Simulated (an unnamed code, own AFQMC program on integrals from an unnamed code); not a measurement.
**SiGeH3 (doublet): quantum Monte Carlo beside coupled cluster at distance Si1–Ge2 = 2.420 Å, cc-pVDZ**

How near does AFQMC come to the top of the ladder for SiGeH3 (doublet)?

Computed with the unnamed code, Gaussian basis, and an in-house AFQMC program on its integrals; all values are calculated. Level: cc-pVDZ, frozen cores.

To be run: PBE (unrestricted); r2SCAN (unrestricted); PBE0 (unrestricted); B3LYP (unrestricted); wB97M-V (unrestricted); B2PLYP (unrestricted); CCSD(T) on UHF; Phaseless AFQMC, CISD trial on UHF; Free-projection AFQMC, CISD trial on UHF; CCSD(T) on ROHF; Phaseless AFQMC, CISD trial on ROHF; Phaseless AFQMC, single-determinant trial on ROHF; Free-projection AFQMC, CISD trial on ROHF.

3 further runs of the same task are left out: 3 that didn't finish.

### 1 The geometry

The geometry derives from a PBE0/def2-TZVP stationary point (not a proven minimum). One bond is set to the value named and the two fragments are kept rigid. No spin-orbit coupling is included. The filled d shell of Ge may be among the frozen orbitals whatever the setting's name suggests; the logs give the count.

5 atoms, charge 0, spin multiplicity 2.

Atoms are counted from 1 here; the program's logs count them from 0.

Bond lengths: Si1–Ge2 2.420 Å, Ge2–H3 1.550 Å, Ge2–H4 1.543 Å, Ge2–H5 1.543 Å. Angles: Si1–Ge2–H3 102.9°, Si1–Ge2–H4 116.0°, Si1–Ge2–H5 116.0°, H3–Ge2–H4 106.8°, H3–Ge2–H5 106.8°, H4–Ge2–H5 107.6°.

### 2 PBE (unrestricted)

File in.yaml:

```yaml
crystal:
  periodic: [false, false, false]
  atoms:
    - {symbol: Si, position_ang: [0.006312, -0.000001, 1.781521]}
    - {symbol: Ge, position_ang: [0.001520, 0.000000, -0.638687]}
    - {symbol: H, position_ang: [-1.510450, -0.000015, -0.981329]}
    - {symbol: H, position_ang: [0.612502, 1.244920, -1.315333]}
    - {symbol: H, position_ang: [0.612528, -1.244907, -1.315334]}
basis:
  gaussian: {orbitals: cc-pVDZ}
magnetization: {spin_polarized: true, initial_magnetization: 1}
hamiltonian: {xc: {name: PBE}}
output: {orbitals: {seedname: orbitals}}
```

Launch:

```sh
> dft run in.yaml --threads 1 --pin off --events-out ev --progress --plain --max-ram 1382MiB
```

Log:

```text
Functional definition: PBE
  name "PBE"
  cite "Perdew, Burke & Ernzerhof, Phys. Rev. Lett. 77, 3865 (1996) doi:10.1103/PhysRevLett.77.3865"
  parent pbe
  parameter kappa = 0.804
  parameter beta = 0.06672455060314922
  exchange = pbe_x(kappa = kappa, mu = beta*pi^2/3)
  correlation = pbe_c(beta = beta)
787 factors; their error is unknown
mean field evaluation 1: about -64427.3613 eV, gradient 9.5e0 eV
mean field evaluation 2: about -64426.7174 eV, gradient 1.2e1 eV
mean field evaluation 4: about -64428.3025 eV, gradient 2.9e-1 eV
mean field evaluation 8: about -64428.2914 eV, gradient 4.2e-2 eV
mean field evaluation 16: about -64428.2914 eV, gradient 2.3e-4 eV
mean field evaluation 32: about -64428.2142 eV, gradient 9.6e-2 eV
mean field -64428.29138838 eV, -2367.6960374585 hartree, gradient 3.6e-6 eV, S^2 0.754125; 6 other end points of the search recorded, 0 dependent functions left out
reference -64428.29142191 eV, -2367.6960386909 hartree; 25, 24 occupied and 35, 36 virtual orbitals, 787 factors
Total energy: -64428.29142191 eV, -2367.6960386909 hartree
```

Wall time 9 s (1 thread of Arm Neoverse V1, shared host).

From the report: ⟨S²⟩ of the determinant 0.754 (pure doublet: 0.75).

### 3 r2SCAN (unrestricted)

Changes to in.yaml since step 2:

```diff
@@ -11,3 +11,2 @@
 magnetization: {spin_polarized: true, initial_magnetization: 1}
-hamiltonian: {xc: {name: PBE}}
-output: {orbitals: {seedname: orbitals}}
+hamiltonian: {xc: {name: r2SCAN}}
```

Same command.

Log, cut to the lines that bear on the results:

```text
Functional definition: r2SCAN
  name "r2SCAN"
  cite "Furness, Kaplan, Ning, Perdew & Sun, J. Phys. Chem. Lett. 11, 8208 (2020) doi:10.1021/acs.jpclett.0c02405"
  cite "Furness, Kaplan, Ning, Perdew & Sun, J. Phys. Chem. Lett. 11, 9248 (2020) doi:10.1021/acs.jpclett.0c03077"
  parent r2scan
[...]
787 factors; their error is unknown
[...]
mean field -64439.94425564 eV, -2368.1242724317 hartree, gradient 4.3e-6 eV, S^2 0.758973; 6 other end points of the search recorded, 0 dependent functions left out
reference -64439.94426642 eV, -2368.1242728281 hartree; 25, 24 occupied and 35, 36 virtual orbitals, 787 factors
Total energy: -64439.94426642 eV, -2368.1242728281 hartree
```

It took 27 s on 1 thread of Arm Neoverse V1, shared host.

From the report: ⟨S²⟩ of the determinant 0.759 (pure doublet: 0.75).

### 4 PBE0 (unrestricted)

Changes to in.yaml since step 3:

```diff
@@ -11,2 +11,3 @@
 magnetization: {spin_polarized: true, initial_magnetization: 1}
-hamiltonian: {xc: {name: r2SCAN}}
+hamiltonian: {xc: {name: PBE0}}
+output: {orbitals: {seedname: orbitals}}
```

Launched as before.

Log, cut to the lines that bear on the results:

```text
Functional definition: PBE0
  name "PBE0"
  cite "Adamo & Barone, J. Chem. Phys. 110, 6158 (1999) doi:10.1063/1.478522"
  cite "Perdew, Burke & Ernzerhof, Phys. Rev. Lett. 77, 3865 (1996) doi:10.1103/PhysRevLett.77.3865"
  parent pbe
[...]
640 factors; integrals over basis functions are off by at most 1.0e-3 eV
[...]
mean field -64430.63752751 eV, -2367.7822564813 hartree, gradient 7.7e-6 eV, S^2 0.755507; 3 other end points of the search recorded, 0 dependent functions left out
reference -64430.63755268 eV, -2367.7822574062 hartree; 25, 24 occupied and 35, 36 virtual orbitals, 640 factors
Total energy: -64430.63755268 eV, -2367.7822574062 hartree
```

It took 8 s on 1 thread of Arm Neoverse V1, shared host.

From the report: ⟨S²⟩ of the determinant 0.756 (pure doublet: 0.75).

### 5 B3LYP (unrestricted)

Changes to in.yaml since step 4:

```diff
@@ -11,3 +11,2 @@
 magnetization: {spin_polarized: true, initial_magnetization: 1}
-hamiltonian: {xc: {name: PBE0}}
-output: {orbitals: {seedname: orbitals}}
+hamiltonian: {xc: {name: B3LYP}}
```

Same command.

Log, cut to the lines that bear on the results:

```text
Functional definition: B3LYP
  name "B3LYP"
  cite "Stephens, Devlin, Chabalowski & Frisch, J. Phys. Chem. 98, 11623 (1994) doi:10.1021/j100096a001"
  cite "Becke, Phys. Rev. A 38, 3098 (1988) doi:10.1103/PhysRevA.38.3098"
  cite "Lee, Yang & Parr, Phys. Rev. B 37, 785 (1988) doi:10.1103/PhysRevB.37.785"
  cite "Vosko, Wilk & Nusair, Can. J. Phys. 58, 1200 (1980) doi:10.1139/p80-159"
[...]
640 factors; integrals over basis functions are off by at most 1.0e-3 eV
[...]
mean field -64443.00731169 eV, -2368.2368376655 hartree, gradient 7.2e-6 eV, S^2 0.753866; 6 other end points of the search recorded, 0 dependent functions left out
reference -64443.00754077 eV, -2368.2368460837 hartree; 25, 24 occupied and 35, 36 virtual orbitals, 640 factors
Total energy: -64443.00754077 eV, -2368.2368460837 hartree
```

Run time: 12 s. Hardware: 1 thread of Arm Neoverse V1, shared host.

From the report: ⟨S²⟩ of the determinant 0.754 (pure doublet: 0.75).

### 6 wB97M-V (unrestricted)

Changes to in.yaml since step 5:

```diff
@@ -11,2 +11,3 @@
 magnetization: {spin_polarized: true, initial_magnetization: 1}
-hamiltonian: {xc: {name: B3LYP}}
+hamiltonian: {xc: {name: wB97M-V}}
+output: {orbitals: {seedname: orbitals}}
```

The command is unchanged.

Log, cut to the lines that bear on the results:

```text
Functional definition: wB97M-V
  name "wB97M-V"
  cite "Mardirossian & Head-Gordon, J. Chem. Phys. 144, 214110 (2016) doi:10.1063/1.4952647"
  cite "Becke, J. Chem. Phys. 107, 8554 (1997) doi:10.1063/1.475007"
  cite "Vydrov & Van Voorhis, J. Chem. Phys. 133, 244103 (2010) doi:10.1063/1.3521275"
  # Of w^i u^j: cxij and so on, Table III.
[...]
  gx(w, u) = 1 - cx + cx01*u + cx10*w
  gss(w, u) = css00 + css04*u^4 + css10*w + css20*w^2 + css43*w^4*u^3
  gos(w, u) = cos00 + cos10*w + (cos20 + cos21*u)*w^2 + (cos60 + cos61*u)*w^6
[...]
      + integral(e_c_pw_mod_opposite_spin*gos(b97_w_opposite, b97_u_opposite)) + vv10(b, c)
640 factors; integrals over basis functions are off by at most 1.0e-3 eV
203 factors; integrals over basis functions are off by at most 6.7e-6 eV
[...]
mean field -64437.09152283 eV, -2368.0194364348 hartree, gradient 1.3e-6 eV, S^2 0.751720; 3 other end points of the search recorded, 0 dependent functions left out
reference -64437.09155972 eV, -2368.0194377902 hartree; 25, 24 occupied and 35, 36 virtual orbitals, 640 factors
Total energy: -64437.09155972 eV, -2368.0194377902 hartree
```

Wall time 33 s (1 thread of Arm Neoverse V1, shared host); peak memory 0.27 GiB.

From the report: ⟨S²⟩ of the determinant 0.752 (pure doublet: 0.75).

### 7 B2PLYP (unrestricted)

Changes to in.yaml since step 6:

```diff
@@ -11,3 +11,3 @@
 magnetization: {spin_polarized: true, initial_magnetization: 1}
-hamiltonian: {xc: {name: wB97M-V}}
-output: {orbitals: {seedname: orbitals}}
+hamiltonian: {xc: {name: B2PLYP}}
+correlation: {electrons: outside_noble_gas}
```

The command is unchanged.

Log, cut to the lines that bear on the results:

```text
Functional definition: B2PLYP
  name "B2PLYP"
  cite "Grimme, J. Chem. Phys. 124, 034108 (2006) doi:10.1063/1.2148954"
  cite "Becke, Phys. Rev. A 38, 3098 (1988) doi:10.1103/PhysRevA.38.3098"
  cite "Lee, Yang & Parr, Phys. Rev. B 37, 785 (1988) doi:10.1103/PhysRevB.37.785"
[...]
640 factors; integrals over basis functions are off by at most 1.0e-3 eV
[...]
mean field -64424.61040584 eV, -2367.5607638451 hartree, gradient 6.5e-6 eV, S^2 0.757086; 4 other end points of the search recorded, 0 dependent functions left out
19 core orbitals not correlated: weight in the atoms' cores, before any rotation towards them, 0.999 or more for the frozen orbitals, at most 0.001 for the correlated occupied ones
reference -64424.61055144 eV, -2367.5607691959 hartree; 6, 5 occupied and 35, 36 virtual orbitals, 640 factors
second order -5.53995527 eV of doubles, -0.00000000 eV of singles
Total energy: -64426.10633936 eV, -2367.6157383882 hartree
```

Run time: 7.5 s. Hardware: 1 thread of Arm Neoverse V1, shared host.

From the report: ⟨S²⟩ of the determinant 0.757 (pure doublet: 0.75).

### 8 CCSD(T) on UHF

Changes to in.yaml since step 7:

```diff
@@ -11,3 +11,2 @@
 magnetization: {spin_polarized: true, initial_magnetization: 1}
-hamiltonian: {xc: {name: B2PLYP}}
-correlation: {electrons: outside_noble_gas}
+correlation: {method: ccsd_t, electrons: outside_noble_gas, hamiltonian_folder: ham}
```

Launched as before.

Log, cut to the lines that bear on the results:

```text
Functional definition: HF
  name "HF"
  cite "Fock, Z. Phys. 61, 126 (1930) doi:10.1007/BF01340294"
  parent pbe
[...]
640 factors; integrals over basis functions are off by at most 1.0e-3 eV
[...]
mean field -64380.34943284 eV, -2365.9342030887 hartree, gradient 7.4e-6 eV, S^2 0.944814; 17 other end points of the search recorded, 0 dependent functions left out
determinant -64380.34943284 eV, -2365.9342030887 hartree, with singles and doubles -64385.82945910 eV, -2366.1355903391 hartree
determinant -64380.34132860 eV, -2365.9339052635 hartree, with singles and doubles -64385.83124481 eV, -2366.1356559630 hartree
determinant -64380.25898971 eV, -2365.9308793650 hartree, with singles and doubles -64385.77893769 eV, -2366.1337337116 hartree
determinant -64378.98927322 eV, -2365.8842181446 hartree, with singles and doubles -64384.21635953 eV, -2366.0763100236 hartree
[...]
determinant -64377.60808373 eV, -2365.8334603669 hartree, with singles and doubles -64383.17414263 eV, -2366.0380092587 hartree
determinant -64380.34943284 eV, -2365.9342030887 hartree, with singles and doubles -64385.84780331 eV, -2366.1362644767 hartree
determinant -64380.34132860 eV, -2365.9339052635 hartree, with singles and doubles -64385.84838828 eV, -2366.1362859738 hartree
determinant -64380.25898971 eV, -2365.9308793650 hartree, with singles and doubles -64385.77879115 eV, -2366.1337283263 hartree
19 core orbitals not correlated: weight in the atoms' cores, before any rotation towards them, 0.999 or more for the frozen orbitals, at most 0.000 for the correlated occupied ones
reference -64380.34132860 eV, -2365.9339052635 hartree; 6, 5 occupied and 35, 36 virtual orbitals, 640 factors
second order -4.24042635 eV of doubles, -0.00000000 eV of singles
cycle   1  -5.50705816 eV  change    1.5e-6 eV  update   2.4e-6
perturbative correction -0.14671097 eV, -0.0053915288 hartree
Total energy: -64385.99509773 eV, -2366.1416774468 hartree
```

Run time: 22 s. Hardware: 1 thread of Arm Neoverse V1, shared host.

From the report: ⟨S²⟩ of the determinant 0.922 (pure doublet: 0.75); correlation -5.6538 eV; T1 0.054; largest double amplitude 0.07.

This run also writes the integrals to the folder ham.

### 9 Phaseless AFQMC, CISD trial on UHF

It reads the integrals that the CCSD(T) run on this determinant wrote.

Launch:

```sh
> afqmc ham --method phaseless --trial cisd --walkers 60 --populations 1 --least-time 40 --time-step 0.005 --steps-per-block 50 --equilibration-blocks 28 --max-blocks 300 --target-error 0.0004 --factor-cut 1e-05 --start spin_pure --seed 954 --release-times 0.24,0.51,0.99,1.62,2.4 --release-step 0.03 --release-every 4 --taylor-order 6
```

Log:

```text
orbitals 41  electrons 6 5  factors 328 of 640
reference energy -2365.93390526 Eh
CCSD correlation -0.20238031 Eh in 17 cycles, weight of the determinant in the CISD state 0.8120
energy of the start -2366.125230 Eh
 block  time / (1/Eh)  mean weight  energy / Eh
     1     0.250  1.0002  -2366.126325
     2     0.500  0.9998  -2366.128428
     3     0.750  0.9985  -2366.130997
     4     1.000  0.9996  -2366.132676
     5     1.250  0.9981  -2366.138023
     6     1.500  0.9996  -2366.137505
     7     1.750  0.9990  -2366.139501
     8     2.000  1.0005  -2366.139922
     9     2.250  1.0007  -2366.142211
    10     2.500  1.0000  -2366.141521
    11     2.750  1.0009  -2366.140127
    16     4.000  1.0017  -2366.139028
    21     5.250  0.9999  -2366.142680
    26     6.500  1.0005  -2366.144010
    31     7.750  1.0022  -2366.140412
    36     9.000  0.9999  -2366.144668
    41    10.250  0.9994  -2366.148488
    46    11.500  0.9990  -2366.145796
    51    12.750  0.9992  -2366.139419
    56    14.000  0.9995  -2366.145777
    61    15.250  0.9974  -2366.141039
    66    16.500  1.0004  -2366.149055
    71    17.750  0.9977  -2366.145418
    76    19.000  0.9990  -2366.149009
    81    20.250  0.9987  -2366.141546
    86    21.500  1.0012  -2366.142393
    91    22.750  0.9997  -2366.144957
    96    24.000  1.0002  -2366.141926
   101    25.250  1.0007  -2366.140410
   106    26.500  0.9979  -2366.150866
   111    27.750  0.9972  -2366.139564
   116    29.000  1.0018  -2366.142016
   121    30.250  0.9859  -2366.142206
   126    31.500  1.0018  -2366.144012
   131    32.750  1.0011  -2366.140681
   136    34.000  0.9999  -2366.143255
   141    35.250  0.9996  -2366.139556
   146    36.500  1.0013  -2366.146396
   151    37.750  0.9994  -2366.140867
   156    39.000  0.9996  -2366.142257
   161    40.250  1.0013  -2366.144358
   166    41.500  1.0022  -2366.144239
   171    42.750  0.9983  -2366.139657
   176    44.000  0.9994  -2366.147112
   181    45.250  1.0007  -2366.143836
   186    46.500  1.0000  -2366.140544
   191    47.750  0.9995  -2366.140911
   196    49.000  1.0013  -2366.142915
   201    50.250  0.9991  -2366.137558
   206    51.500  1.0011  -2366.141947
   211    52.750  0.9988  -2366.143133
   216    54.000  0.9998  -2366.142844
   221    55.250  1.0005  -2366.137741
   226    56.500  1.0004  -2366.139565
   231    57.750  0.9993  -2366.144521
   236    59.000  0.9982  -2366.141380
blocks merged  error / Eh  count
     1  0.000247  210
     2  0.000303  105
     4  0.000353  52
     8  0.000399  26
    16  0.000479  13
released: time / (1/Eh)  energy / Eh  error  mean overlap
  0.24  -2366.142696  0.000487  1.0051
  0.51  -2366.142647  0.000454  1.0049
  0.99  -2366.143279  0.000372  0.9888
  1.62  -2366.142834  0.000434  0.9884
  2.40  -2366.142703  0.000702  0.9962
energy -2366.143454 +/- 0.000399 Eh
```

Energy -64386.0434 ± 0.0109 eV. Caveats: constraint bias not in the error.

### 10 Free-projection AFQMC, CISD trial on UHF

It reads the integrals that the CCSD(T) run on this determinant wrote.

Launch:

```sh
> afqmc ham --method free --trial cisd --walkers 60 --time-step 0.03 --max-blocks 80 --target-error 0.0004 --factor-cut 1e-05 --seed 431 --times 0,0.21,0.42,0.81,1.2,1.8,2.4,3 --taylor-order 8
```

Log:

```text
orbitals 41  electrons 6 5  factors 328 of 640
reference energy -2365.93390526 Eh
CCSD correlation -0.20238031 Eh in 17 cycles, weight of the determinant in the CISD state 0.8120
repeat  energy at the last time / Eh  error
    10  -2366.143373  0.001430
    20  -2366.143533  0.000828
    30  -2366.143392  0.000613
    40  -2366.143039  0.000651
    50  -2366.143168  0.000564
    60  -2366.143204  0.000510
    70  -2366.143119  0.000487
    80  -2366.143270  0.000466
time / (1/Eh)  energy / Eh  error  mean overlap
  0.00  -2366.136326  0.000159  1.2306
  0.21  -2366.138484  0.000171  1.2313
  0.42  -2366.139795  0.000194  1.2302
  0.81  -2366.141325  0.000235  1.2274
  1.20  -2366.142139  0.000260  1.2262
  1.80  -2366.142287  0.000350  1.2454
  2.40  -2366.142815  0.000431  1.2399
  3.00  -2366.143270  0.000466  1.2281
energy -2366.143270 +/- 0.000466 Eh
```

Energy -64386.0384 ± 0.0127 eV. Caveats: remainder of the start not in the error; start is not spin pure.

### 11 CCSD(T) on ROHF

Changes to in.yaml since step 8:

```diff
@@ -10,3 +10,3 @@
   gaussian: {orbitals: cc-pVDZ}
-magnetization: {spin_polarized: true, initial_magnetization: 1}
+magnetization: {spin_polarized: false, initial_magnetization: 1}
 correlation: {method: ccsd_t, electrons: outside_noble_gas, hamiltonian_folder: ham}
```

Launch:

```sh
> dft run in.yaml --threads 1 --pin off --events-out ev --progress --plain --max-ram 1382MiB
```

Log, cut to the lines that bear on the results:

```text
Functional definition: HF
  name "HF"
  cite "Fock, Z. Phys. 61, 126 (1930) doi:10.1007/BF01340294"
  parent pbe
[...]
640 factors; integrals over basis functions are off by at most 1.0e-3 eV
[...]
mean field -64380.22411725 eV, -2365.9295978259 hartree, gradient 1.4e-6 eV, S^2 0.750000; 9 other end points of the search recorded, 0 dependent functions left out
[...]
determinant -64380.22411725 eV, -2365.9295978259 hartree, with singles and doubles -64385.84977651 eV, -2366.1363369902 hartree
determinant -64380.14971924 eV, -2365.9268637491 hartree, with singles and doubles -64385.77551715 eV, -2366.1336080090 hartree
determinant -64377.58814552 eV, -2365.8327276513 hartree, with singles and doubles -64383.33310815 eV, -2366.0438511338 hartree
determinant -64377.42149579 eV, -2365.8266033866 hartree, with singles and doubles -64383.15822719 eV, -2366.0374243772 hartree
determinant -64380.22411725 eV, -2365.9295978259 hartree, with singles and doubles -64385.84962691 eV, -2366.1363314925 hartree
determinant -64380.14971924 eV, -2365.9268637491 hartree, with singles and doubles -64385.77537708 eV, -2366.1336028615 hartree
19 core orbitals not correlated: weight in the atoms' cores, before any rotation towards them, 0.999 or more for the frozen orbitals, at most 0.000 for the correlated occupied ones
reference -64380.22411725 eV, -2365.9295978259 hartree; 6, 5 occupied and 35, 36 virtual orbitals, 640 factors
second order -4.38414414 eV of doubles, -0.06201375 eV of singles
cycle   1  -5.62551191 eV  change   -2.3e-6 eV  update   4.3e-6
perturbative correction -0.14743891 eV, -0.0054182801 hartree
Total energy: -64385.99706807 eV, -2366.1417498555 hartree
```

Run time: 12 s. Hardware: 1 thread of Arm Neoverse V1, shared host.

From the report: correlation -5.7730 eV; T1 0.018; largest double amplitude 0.07.

This run also writes the integrals to the folder ham.

[end of part 1 of 2]
